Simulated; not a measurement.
# Mn2Ga2S5 (P-3m1): magnetic orders compared, part 2 of 2

Aim: at the geometry relaxed with parallel moments, start Mn2Ga2S5 (P-3m1) in several magnetic orders and compare their energies.

DFT r²SCAN, scalar-relativistic, plane waves, PAW. The runs add the D3(BJ) dispersion term to the functional named.

### Step 5. Seeking zero pressure in the chosen order

input.yaml

```yaml
crystal:
  lattice:
    - [3.6767002114, 0.0, 0.0]
    - [-1.8383501057, 3.1841157852, 0.0]
    - [0.0, 0.0, 15.2264089994]
  atoms:
    - { symbol: Mn, position: [0.3333333333, 0.6666666667, 0.4008082533], spin: 4.71 }
    - { symbol: Mn, position: [0.6666666667, 0.3333333333, 0.5991917467], spin: -4.71 }
    - { symbol: Ga, position: [0.3333333333, 0.6666666667, 0.8309352273] }
    - { symbol: Ga, position: [0.6666666667, 0.3333333333, 0.1690647727] }
    - { symbol: S, position: [0.0, 0.0, 0.5] }
    - { symbol: S, position: [0.3333333333, 0.6666666667, 0.6873321425] }
    - { symbol: S, position: [0.6666666667, 0.3333333333, 0.3126678575] }
    - { symbol: S, position: [0.3333333333, 0.6666666667, 0.1039795017] }
    - { symbol: S, position: [0.6666666667, 0.3333333333, 0.8960204983] }
basis:
  ecutwfc: 500
  ecutrho_ratio: 4
kpoints:
  mp_grid: { grid: [6, 6, 2] }
hamiltonian:
  xc: r2scan
  dispersion: d3bj
scf:
  occupations: { method: gaussian, width: 0.05 }
output:
  forces: true
  stress: true
  eigenvalues: true
  populations: true
magnetization:
  spin_polarized: true
relax:
  f_tol: 0.01
  max_steps: 30
  cell: { stress_tol: 0.05 }
checkpoint:
  read: start.run
  write: ck
  compress: false
  write_wavefunctions: false
  write_every: 100000
```

start.run is the folder with the converged state of an earlier run on this cell.

On the command line:

```console
$ dft run input.yaml --threads 4 --pin off --max-ram 10240MiB --backend cpu --events-out ev --progress --plain --runs-dir out
```

What it wrote:

```text
Warning: the engine holds no damping parameters fitted to this dispersion correction and functional, so the run takes those fitted to r2scan beside the three-body term, which d3bj leaves out (hamiltonian.dispersion, under Limitations)
Warning: checkpoint.read: spin seed differs: saved 23894179ae4f…, current f7f6b69876e6…; the loaded state replaces the seed-built initial guess (but the starting_ns of a DFT+U solve that opens without the state's occupation matrices), so the run may converge into the producing seed's basin, or, where the symmetry group that follows from this deck's starting moments and starting_ns does not hold the saved magnetisation, lose that magnetisation at its first build. Where atoms have moved since the state was saved, this difference can also decide whether moments are moved with them. A self-consistent run of this deck without the state starts from its starting moments and, under a DFT+U term, its starting_ns
Warning: RAYON_NUM_THREADS=4 ignored (pool sized by the plan → 4); use --threads N
Engine: dft, x86_64-unknown-linux-gnu
Pseudopotentials: kind: paw
Pseudopotential: Mn, paw, valence charge 15, recommended cutoff 500 eV (meta_gga), Mn.paw
Pseudopotential: Ga, paw, valence charge 13, recommended cutoff 500 eV (meta_gga), Ga.paw
Pseudopotential: S, paw, valence charge 6, recommended cutoff 500 eV (meta_gga), S.paw
Functional definition: r2SCAN
  parameter k0 = 0.174
  parameter k1 = 0.065
  parameter a1 = 4.9479
  exchange = r2scan_x(k0 = k0, k1 = k1, a1 = a1)
  correlation = r2scan_c
Crystal: 9 atoms, lattice volume = 178.256 Å³
Basis set: ecut = 500 eV, 4567 PW (Γ), exchange–correlation on 108×108×480 points (64 copies of the dense FFT grid, shifted against one another)
Bands: 58, of which v1, the nominal top of the filled ones, is band 43 counted from 1 (42 counted from 0)
Symmetry: 6 space group operations
Space group: P3m1 (ITA 156), of the structure as read, at distance tolerance 5.6e-5 Å
Magnetic group: BNS 164.87 (UNI 1317), of the structure as read, at distance tolerance 5.6e-5 Å
k-points: 14 of 72 (time reversal used)
Non-local potential: Mn, projectors of the file, l = 0: 3, l = 1: 2, l = 2: 3, l = 3: 1
Non-local potential: Ga, projectors of the file, l = 0: 2, l = 1: 2, l = 2: 3, l = 3: 1
Non-local potential: S, projectors of the file, l = 0: 2, l = 1: 2, l = 2: 2
PAW form: soft (Blöchl's): semilocal exchange-correlation on the pseudo side does not see the compensation charge
PAW frozen core: Mn, regenerated for the run's functional (the file was generated under x = pbe(κ = 0.804, μ = 0.2195149727645171), c = pbe(β = 0.06672455060314922))
PAW frozen core: Ga, regenerated for the run's functional (the file was generated under x = pbe(κ = 0.804, μ = 0.2195149727645171), c = pbe(β = 0.06672455060314922))
PAW frozen core: S, regenerated for the run's functional (the file was generated under x = pbe(κ = 0.804, μ = 0.2195149727645171), c = pbe(β = 0.06672455060314922))
PAW one-centre angular grid: Mn, 590 points (default); XC on 160 Gauss nodes
PAW one-centre angular grid: Ga, 590 points (default); XC on 160 Gauss nodes
PAW one-centre angular grid: S, 302 points (default); XC on 160 Gauss nodes
Initial density: read from a saved state, or passed on in memory by an earlier SCF of this step, an earlier step, the calling program or the single point that the run made first
Stability of the state it starts from, as read at its close in the collinear treatment: not read, because the mixer in use, unlike msr1, does not test its closes by its own steps (another_mixer); its run was given moments
Starting moments: Σ|m| = 9.42 μB on 2 of 9 sites; this step starts from the density that it was given
Initial wavefunctions: pseudopotential atomic-orbital guess
Functional: x = r2scan, c = r2scan; τ floored in thin density (d = 2e-4 eV/Å³)
iter 1 solved again at ethr=1.46e-7 eV; its pass at ethr=3.10e-3 eV (dr2=1.26e-4 eV) is discarded
SCF iter   1: F=—  HF=-19927.448630 eV  |F-HF|=—  |Δ(HF+E_count)|=         —  Δρ=4.03e-5 (↑4.03e-5 ↓4.03e-5)  dr2=1.57e-5  dr2_τ=1.40e-7  dr2_m=2.71e-7  M=0.000 μB ∫|m|=9.574 μB  β_m=0.30  ethr=1.46e-7  ⟨swp⟩=3.2  Hψ=11153  notcnv=0
preconditioner: auto → Resta (q_TF=auto, 2.416 Å⁻¹)  ε∞=4.3  [insulator: Δε(μ)=0.812 eV  Ē_g=12.871 eV  σ=0.050 eV  W_gap=1.00  n_scr=52 (ndim 8)  ℏωp=23.3 eV  f_vac=0.032  D(μ)=0.00/eV (n_scr^D=0)  ε∞_Penn≈4.3]
spin=Collinear: Resta preconditioning applied to the charge; magnetization (m = ρ↑ − ρ↓) channel mixes plain (no charge-response kernel on spin).
SCF iter   2: F=—  HF=-19927.448675 eV  |F-HF|=—  |Δ(HF+E_count)|=   4.46e-5  Δρ=2.75e-5 (↑2.75e-5 ↓2.75e-5)  dr2=5.07e-6  dr2_τ=1.30e-8  dr2_m=1.79e-7  M=0.000 μB ∫|m|=9.574 μB  β_m=0.30  ethr=1.82e-8  ⟨swp⟩=1.2  Hψ=1629  notcnv=0  κ⁻¹=1.0e0(r=1)
SCF iter   3: F=—  HF=-19927.448675 eV  |F-HF|=—  |Δ(HF+E_count)|=   5.04e-7  Δρ=1.39e-5 (↑1.39e-5 ↓1.39e-5)  dr2=1.06e-6  dr2_τ=4.46e-9  dr2_m=4.20e-8  M=0.000 μB ∫|m|=9.574 μB  β_m=0.30  ethr=5.90e-9  ⟨swp⟩=1.4  Hψ=1654  notcnv=0  κ⁻¹=3.8e-2(r=2)
SCF iter   4: F=—  HF=-19927.448675 eV  |F-HF|=—  |Δ(HF+E_count)|=   9.87e-8  Δρ=4.30e-6 (↑4.30e-6 ↓4.30e-6)  dr2=1.46e-7  dr2_τ=9.11e-10  dr2_m=1.54e-9  M=0.000 μB ∫|m|=9.574 μB  β_m=0.30  ethr=1.23e-9  ⟨swp⟩=2.4  Hψ=2270  notcnv=0  κ⁻¹=9.5e-3(r=3)
SCF iter   5: F=-19927.448675 eV  HF=-19927.448675 eV  |F-HF|=8.18e-9  |Δ(HF+E_count)|=   3.20e-8  Δρ=2.38e-6 (↑2.38e-6 ↓2.38e-6)  dr2=3.69e-8  dr2_τ=2.49e-10  dr2_m=1.09e-9  M=0.000 μB ∫|m|=9.574 μB  ethr=1.16e-10  ⟨swp⟩=4.4  Hψ=4680  notcnv=0
SCF 1 converged in 5 iterations: F = -19927.448675 eV  dr2 = 3.69e-8
relax step   1: F+E_penalty+E_count = -19927.44867471 eV  Δ(F+E_penalty+E_count) = +0.000e0 eV  max|allowed force component| = 1.569e-1 eV/Å  Δτ_max = 0.0000 Å  P = -0.533 GPa  Ω = 178.256 Å³  (5 SCF iters, dr2 threshold 1.00e-7 eV, accepted)
[... 16 lines left out ...]
relax step   2: F+E_penalty+E_count = -19927.45484722 eV  Δ(F+E_penalty+E_count) = -6.173e-3 eV  max|allowed force component| = 5.172e-2 eV/Å  Δτ_max = 0.0367 Å  P = -0.013 GPa  Ω = 177.570 Å³  energy of the carried Pulay correction = +2.393e-4 eV  (8 SCF iters, dr2 threshold 9.00e-7 eV, accepted)
[... 15 lines left out ...]
relax step   3: F+E_penalty+E_count = -19927.45613168 eV  Δ(F+E_penalty+E_count) = -1.284e-3 eV  max|allowed force component| = 3.760e-2 eV/Å  Δτ_max = 0.0342 Å  P = +0.017 GPa  Ω = 176.587 Å³  energy of the carried Pulay correction = +5.841e-4 eV  (9 SCF iters, dr2 threshold 1.67e-7 eV, accepted)
[... 14 lines left out ...]
relax step   4: F+E_penalty+E_count = -19927.45628858 eV  Δ(F+E_penalty+E_count) = -1.569e-4 eV  max|allowed force component| = 1.093e-2 eV/Å  Δτ_max = 0.0155 Å  P = -0.024 GPa  Ω = 177.108 Å³  energy of the carried Pulay correction = +4.009e-4 eV  (8 SCF iters, dr2 threshold 8.83e-8 eV, accepted)
[... 12 lines left out ...]
relax step   5: F+E_penalty+E_count = -19927.45632434 eV  Δ(F+E_penalty+E_count) = -3.575e-5 eV  max|allowed force component| = 5.294e-3 eV/Å  Δτ_max = 0.0006 Å  P = -0.010 GPa  Ω = 177.063 Å³  energy of the carried Pulay correction = +4.169e-4 eV  (7 SCF iters, dr2 threshold 7.46e-9 eV, accepted)
[... 12 lines left out ...]
relax step   6: F+E_penalty+E_count = -19927.45594638 eV  Δ(F+E_penalty+E_count) = +3.780e-4 eV  max|allowed force component| = 5.284e-3 eV/Å  Δτ_max = 0.0000 Å  P = -0.011 GPa  Ω = 177.063 Å³  stress off target by 1.30e-2 GPa  SCF on the basis re-selected at this cell (its energy is not comparable with the rows above)  (6 SCF iters)
basis re-selected at this cell: Δ(F+E_penalty+E_count) = +3.780e-4 eV, ΔP = -0.002 GPa vs the last step (what re-selecting the basis moved, of the pressure what is left beyond the Pulay correction that the steps carried, after the strain that the cell walked since its last selection, with what the two solves' SCF thresholds leave and, on support functions, any second-order correction that the steps lacked; it is no measure of the basis error at this ecutwfc). This SCF's stress stands 1.30e-2 GPa from its target on what of the cell is left free (relax.cell.stress_tol is 5.00e-2 GPa) and its largest allowed force component is 5.28e-3 eV/Å (relax.f_tol is 1.00e-2 eV/Å): within both
SCF converged after 6 iterations
Stability not checked: this state was not tested for a lower state beside it, because the mixer in use, unlike msr1, does not test its closes by its own steps (another_mixer; see scf.mixing.algorithm and scf.lower_state_search)
Magnetization: 0.0000 μB (43.0000 up, 43.0000 down)
Absolute magnetization: 9.5518 μB (∫|ρ↑−ρ↓|, with the PAW one-centre terms)
Spin contamination: 4.9073 ħ² per cell (⟨S²⟩ above its minimum at these occupations)
Per-site moments (μB) at R_I (Å): [(4.268336253741349, 1.035664308318698), (-4.268336270956407, 1.0356643168222643), (-0.011335731968235304, 0.9014611874548636), (0.011335731571851658, 0.9014611833651058), (1.731862220143732e-9, 1.0655481311742945), (-0.06888845028238272, 0.9014611874548636), (0.06888845209479953, 0.9014611833651058), (0.017792534066508492, 0.9656667409302011), (-0.017792531540173274, 0.9656667415344433)]
Free energy (F): -19927.455946 eV
Harris-Foulkes:  -19927.455946 eV  (|F-HF|=2.18e-11)
Internal energy: -19927.455946 eV  (E = F + TS)
E sigma→0 (E₀):  -19927.455946 eV
Fermi energy:    8.345162 eV
--- Per-component energies (eV) ---
  E_band       = -857.379260
  E_kinetic    = 1364.578888
  E_local      = -11932.978449  (includes V_loc(G=0)·N_el)
  E_nonlocal   = 1511.223111
  E_hartree    = 5298.102487
  E_xc         = -797.501240
  E_vxc        = -905.493147  (∫ρ·V_xc dr)
  E_paw        = -9698.486594  (= ΣΔE_a)
  E_vpaw       = -1540.315761  (= ΣTr[D̂ρ^β])
  E_aug_tail   = -0.000084  (compensation charges beyond the density's cutoff)
  E_vtau       = 49.401043  (kinetic-family band-sum trace: ∫τ·v_τ [+ j·A + Jᵃ·Aᵃ] dr)
  E_ewald      = -5668.552508
  E_disp       = -1.420498  (pairwise vdW)
  E_core_change = -2.421060  (= ΣΔE_core)
  E_smearing   = -0.000000  (= −TS)
  E_closure    = 0.000000  (closes the sum)
  Σ components = -19927.455946   (vs F -19927.455946, Δ=0.00e0)
--- Forces (eV/Å), atoms counted from 1 ---
  atom   1  Mn     0.00000000     0.00000000     0.00413970
  atom   2  Mn     0.00000000    -0.00000000    -0.00413950
  atom   3  Ga    -0.00000000     0.00000000     0.00353738
  atom   4  Ga     0.00000000    -0.00000000    -0.00353751
  atom   5  S     -0.00000000     0.00000000     0.00000003
  atom   6  S      0.00000000     0.00000000     0.00528356
  atom   7  S     -0.00000000    -0.00000000    -0.00528362
  atom   8  S      0.00000000     0.00000000     0.00474149
  atom   9  S     -0.00000000    -0.00000000    -0.00474152
  max |Σ_I F_I| component: 9.43e-9 eV/Å
--- Stress (GPa, compression-positive) ---
       -0.010364       0.000000      -0.000000
        0.000000      -0.010364       0.000000
       -0.000000       0.000000      -0.013018
  P = ⅓ Tr σ = -0.0112 GPa (-0.112 kbar)
--- Band table (eV; the first three rows and the last of 28) ---
  k-point 0 ↑: bands = ["-76.9143", "-70.7573", "-44.4104", "-44.4104", "-44.3951", "-38.2871", "-38.2871", "-38.2539", "-8.7227", "-8.7058", "-8.5446", "-8.5446", "-8.5367", "-8.5367", "-8.4210", "-8.4210", "-8.4114", "-8.4114", "-7.8732", "-7.6944", "-6.5031", "-5.8569", "-5.3514", "0.7727", "1.0512", "3.4898", "3.6036", "3.6036", "4.1119", "4.8664", "4.8664", "4.9434", "4.9434", "4.9922", "4.9922", "5.4227", "5.6807", "5.6807", "6.0712", "6.7129", "6.7129", "7.9085", "7.9085", "8.7778", "9.2101", "10.2153", "10.2153", "10.3536", "11.2938", "11.2938", "11.9704", "12.3536", "12.3536", "12.4684", "12.6305", "12.6305", "13.1112", "13.8832"]
[... 3 lines left out ...]
--- Relaxed structure (5 steps of the walk, 5 accepted, 1 SCFs on fresh bases) ---
  F+E_penalty+E_count = -19927.45594638 eV   max|allowed force component| = 5.284e-3 eV/Å   (the final SCF, on the basis selected at the relaxed cell)
  cell:  # Å, volume = 177.0629 Å³
    - [3.670199581792501, -6.71041293503763e-33, -2.3285061607798077e-18]
    - [-1.8350997908962505, 3.1784860747913286, 1.1642530803899033e-18]
    - [-9.643099824013078e-18, -1.6847686350470155e-32, 15.1781095697522]
  atoms:
    - { symbol: Mn, position: [0.3333333333333333, 0.6666666666666666, 0.40266655314936384] }
    - { symbol: Mn, position: [0.6666666666666666, 0.3333333333333333, 0.5973334447814301] }
    - { symbol: Ga, position: [0.3333333333333333, 0.6666666666666666, 0.8300385046843998] }
    - { symbol: Ga, position: [0.6666666666666666, 0.3333333333333333, 0.169961496431796] }
    - { symbol: S, position: [-4.529756140837616e-25, -6.776621802320739e-34, 0.49999999914679005] }
    - { symbol: S, position: [0.3333333333333333, 0.6666666666666666, 0.6860574348157816] }
    - { symbol: S, position: [0.6666666666666666, 0.3333333333333333, 0.3139425656471994] }
    - { symbol: S, position: [0.3333333333333333, 0.6666666666666666, 0.10440051933502384] }
    - { symbol: S, position: [0.6666666666666666, 0.3333333333333333, 0.8955994820082157] }
--- Löwdin populations: 9 sites ---
  site symbol       q [e]    m [muB]
     0     Mn     13.8977     4.5338
     1     Mn     13.8977    -4.5338
     2     Ga     12.6504    -0.0337
     3     Ga     12.6504     0.0337
     4      S      6.9469     0.0000
     5      S      6.6018    -0.1312
     6      S      6.6018     0.1312
     7      S      6.1494     0.0271
     8      S      6.1494    -0.0271
  spilling = 0.005285 (of n_electrons = 86.000000)
```

Run time: 69 s. Hardware: 4 threads of AMD EPYC 7R43 (Zen 3), shared host; peak memory 1.1 GiB.

Step by step:

```
step  energy from step 1 (meV/atom)  largest force component (eV/Å)  pressure (GPa)  volume (Å³/atom)
   1                            0.0                           0.157           -0.53            19.806
   2                           -0.7                           0.052           -0.01            19.730
   3                           -0.8                           0.038            0.02            19.621
   4                           -0.8                           0.011           -0.02            19.679
   5                           -0.8                           0.005           -0.01            19.674
   6                           -0.8                           0.005           -0.01            19.674
```

Step 1 is the start. Step 6 repeats the geometry before it on a plane-wave basis chosen anew for the final cell, which leaves the energy as it was.

Result: volume 19.674 Å³/atom, pressure -0.01 GPa, gap on the mesh 0.87 eV, moments in the atoms' spheres Mn 4.27, -4.27; S -0.07, 0.07 μB.

### Step 6. Summary of results

This closing draws on all 2 parts.

| quantity | value |
| --- | --- |
| orders tried | 3 |
| lowest | antiferromagnetic, in the cell as typed |
| largest moment there | 4.28 μB |
| next above it | ferromagnetic, 12.8 meV/atom |
| volume in the chosen order | 19.67 Å³/atom at -0.01 GPa |

Of the orders that kept their pattern, the lowest is: antiferromagnetic, in the cell as typed. The next lies 12.8 meV/atom higher. Under stress at this geometry, and so lower once relaxed: no spin polarisation (-9.8 GPa). Only these orders were tried, at zero temperature; the one found in experiment may not be among them.
